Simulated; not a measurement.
# C2H7GaO: a spread of methods and bases, part 2 of 2

Gaussian basis; the settings change from run to run. The steps go on from the part before.

### 9 SVWN5/aug-cc-pVTZ

Set apart from the defaults: charge +1, multiplicity 2, atoms shaken by 0.15 Å, density fitting with def2-universal-jkfit.

File in.yaml:

```yaml
crystal:
  periodic: [false, false, false]
  atoms:
    - {symbol: C, position_ang: [-1.226248, 1.150906, -0.258365]}
    - {symbol: Ga, position_ang: [0.367768, 0.174015, -0.573175]}
    - {symbol: C, position_ang: [1.026803, -1.407533, 0.059060]}
    - {symbol: O, position_ang: [0.106341, -1.477355, 1.208082]}
    - {symbol: H, position_ang: [-1.700869, 0.581934, 0.744464]}
    - {symbol: H, position_ang: [-0.707429, 2.437300, 0.618605]}
    - {symbol: H, position_ang: [-1.613357, 1.768475, -1.223253]}
    - {symbol: H, position_ang: [1.354244, 0.766168, -1.967257]}
    - {symbol: H, position_ang: [1.899697, -1.166622, 0.608858]}
    - {symbol: H, position_ang: [1.029602, -2.157479, -0.552684]}
    - {symbol: H, position_ang: [-0.035557, -1.203712, 1.737670]}
basis:
  gaussian: {orbitals: aug-cc-pVTZ, fitting: {mean_field: def2-universal-jkfit}}
total_charge: 1
magnetization: {spin_polarized: true, initial_magnetization: 1}
hamiltonian: {xc: {name: SVWN5}}
output: {forces: true}
```

Command:

```bash
dft run in.yaml --threads 4 --pin off --events-out ev --progress --plain --max-ram 10444MiB
```

The log of the run:

```text
Functional definition: SVWN5
  name "SVWN5"
  cite "Dirac, Proc. Camb. Phil. Soc. 26, 376 (1930) doi:10.1017/S0305004100016108"
  cite "Slater, Phys. Rev. 81, 385 (1951) doi:10.1103/PhysRev.81.385"
  cite "Vosko, Wilk & Nusair, Can. J. Phys. 58, 1200 (1980) doi:10.1139/p80-159"
  exchange = slater_x
  correlation = vwn5_c
619 factors; integrals over basis functions are off by at most 1.3e0 eV
mean field evaluation 1: about -56427.9281 eV, gradient 1.1e2 eV
mean field evaluation 2: about -56052.2126 eV, gradient 2.2e2 eV
mean field evaluation 4: about -56450.2246 eV, gradient 7.4e1 eV
mean field evaluation 8: about -56476.3655 eV, gradient 7.3e-1 eV
mean field evaluation 16: about -56476.3650 eV, gradient 9.8e-4 eV
mean field -56476.36502649 eV, -2075.4681336685 hartree, gradient 5.0e-5 eV, S^2 0.754318; 2 other end points of the search recorded, 0 dependent functions left out
the calculation of the forces begins
reference -56476.36507922 eV, -2075.4681356060 hartree; 29, 28 occupied and 329, 330 virtual orbitals, 619 factors
Total energy: -56476.36507922 eV, -2075.4681356060 hartree
Atom 0 at    -1.226248     1.150906    -0.258365 Å, force     0.757371     3.151063     2.879542 eV/Å
Atom 1 at     0.367768     0.174015    -0.573175 Å, force    -1.191328     2.856953    -1.907762 eV/Å
Atom 2 at     1.026803    -1.407533     0.059060 Å, force    -0.654561     3.799180     7.938537 eV/Å
Atom 3 at     0.106341    -1.477355     1.208082 Å, force    15.878113   -34.864800   -66.566826 eV/Å
Atom 4 at    -1.700869     0.581934     0.744464 Å, force     0.131555     1.649818    -3.069054 eV/Å
Atom 5 at    -0.707429     2.437300     0.618605 Å, force    -1.002430    -3.143363    -2.219012 eV/Å
Atom 6 at    -1.613357     1.768475    -1.223253 Å, force     0.078894    -1.652981     2.480255 eV/Å
Atom 7 at     1.354244     0.766168    -1.967257 Å, force    -0.366626    -0.421268     0.765675 eV/Å
Atom 8 at     1.899697    -1.166622     0.608858 Å, force     2.110354    -0.002343    -0.286944 eV/Å
Atom 9 at     1.029602    -2.157479    -0.552684 Å, force    -0.322940    -5.123783    -3.363505 eV/Å
Atom 10 at    -0.035557    -1.203712     1.737670 Å, force   -15.418402    33.751523    63.349094 eV/Å
Dipole moment:     0.230903     0.164702     0.009645 e Å
```

It took 9.5 s on 4 threads of Arm Neoverse N1, shared host; peak memory 0.82 GiB.

Largest force 76.804 eV/Å, ⟨S²⟩ 0.754.

### 10 PBE-QIDH/cc-pVTZ

This run has unrestricted orbitals, atoms shaken by 0.08 Å, density fitting with cc-pVTZ-jkfit, finite nuclei.

File in.yaml:

```yaml
crystal:
  periodic: [false, false, false]
  atoms:
    - {symbol: C, position_ang: [-0.983546, 1.444495, -0.159562]}
    - {symbol: Ga, position_ang: [0.336018, 0.361595, -0.811554]}
    - {symbol: C, position_ang: [0.855730, -1.178072, 0.047903]}
    - {symbol: O, position_ang: [0.129043, -1.636469, 1.238558]}
    - {symbol: H, position_ang: [-1.765086, 0.987632, 0.676504]}
    - {symbol: H, position_ang: [-0.682582, 2.189119, 0.630306]}
    - {symbol: H, position_ang: [-1.720192, 1.867194, -0.937687]}
    - {symbol: H, position_ang: [1.065915, 0.840618, -1.974622]}
    - {symbol: H, position_ang: [1.958243, -1.179014, 0.413549]}
    - {symbol: H, position_ang: [1.110229, -2.113643, -0.704384]}
    - {symbol: H, position_ang: [0.017643, -1.141823, 1.659802]}
basis:
  gaussian: {orbitals: cc-pVTZ, fitting: {mean_field: cc-pVTZ-jkfit}, nuclear_model: gaussian}
magnetization: {spin_polarized: true, initial_magnetization: 0}
hamiltonian: {xc: {name: PBE-QIDH}}
```

Launched as before.

The log of the run:

```text
Functional definition: PBE-QIDH
  name "PBE-QIDH"
  cite "Brémond, Sancho-García, Pérez-Jiménez & Adamo, J. Chem. Phys. 141, 031101 (2014) doi:10.1063/1.4890314"
  cite "Perdew, Burke & Ernzerhof, Phys. Rev. Lett. 77, 3865 (1996) doi:10.1103/PhysRevLett.77.3865"
  parameter a = 3^(-1/3)
  parameter c = 1/3
  exchange = (1 - a)*pbe_x + a*exact_x
  correlation = (1 - c)*pbe_c + c*(mp2_os + mp2_ss)
654 factors; integrals over basis functions are off by at most 7.1e-1 eV
mean field evaluation 1: about -56572.8754 eV, gradient 3.8e1 eV
mean field evaluation 2: about -56572.8761 eV, gradient 3.8e1 eV
mean field evaluation 4: about -56578.1327 eV, gradient 2.4e0 eV
mean field evaluation 8: about -56578.1618 eV, gradient 3.9e-2 eV
mean field evaluation 16: about -56578.1618 eV, gradient 7.5e-6 eV
mean field -56578.16179764 eV, -2079.2090960078 hartree, gradient 7.5e-6 eV, S^2 0.000000; 0 other end points of the search recorded, 0 dependent functions left out
12 core orbitals not correlated: weight in the atoms' cores, before any rotation towards them, 1.000 or more for the frozen orbitals, at most 0.000 for the correlated occupied ones
reference -56578.16181086 eV, -2079.2090964936 hartree; 17, 17 occupied and 202, 202 virtual orbitals, 654 factors
second order -23.54777100 eV of doubles, -0.00000000 eV of singles
Total energy: -56586.01106786 eV, -2079.4975513678 hartree
```

Wall time 8.5 s (4 threads of Arm Neoverse N1, shared host); peak memory 0.5 GiB.

⟨S²⟩ 0.000.

### 11 The runs in one table

```csv
level,charge,multiplicity,geometry,functions,energy (eV),time
PBE-QIDH/6-31G*,0,1,relaxed,94,-56581.707,2.5 s
wPBEh/def2-SVPD,1,2,relaxed,157,-56582.498,5 s
B97M-V/STO-3G,0,1,relaxed,40,-55937.706,81 s
SPW92/aug-cc-pVDZ,0,1,"relaxed, point charge",168,-56494.015,2.9 s
LC-wPBE/def2-mTZVP,0,1,shaken,119,-56604.214,6 s
B3LYP5/STO-3G,0,1,scaled,40,-55925.259,2.3 s
HSE06/aug-cc-pVTZ,0,1,relaxed,358,-56603.338,14 s
SVWN5/aug-cc-pVTZ,1,2,shaken,358,-56476.365,9.5 s
PBE-QIDH/cc-pVTZ,0,1,shaken,231,-56586.011,8.5 s
```

### 12 What came out

What follows sums up all 2 parts.

| quantity | value |
| --- | --- |
| runs | 9 |
| quickest | B3LYP5/STO-3G, 2.3 s |
| slowest | B97M-V/STO-3G, 81 s |
| spread of total energies, same state and geometry | 665.6 eV |

What this shows: Run time spans a factor of 36, from B3LYP5/STO-3G to B97M-V/STO-3G. The jobs differ in tasks and options as well as level. The totals spread over 666 eV; they can't be compared across methods or bases. At the PBE0-D4/def2-TZVP geometry and in the same state, runs without warnings or point charges leave forces up to 0.09 eV/Å (HSE06/aug-cc-pVTZ).
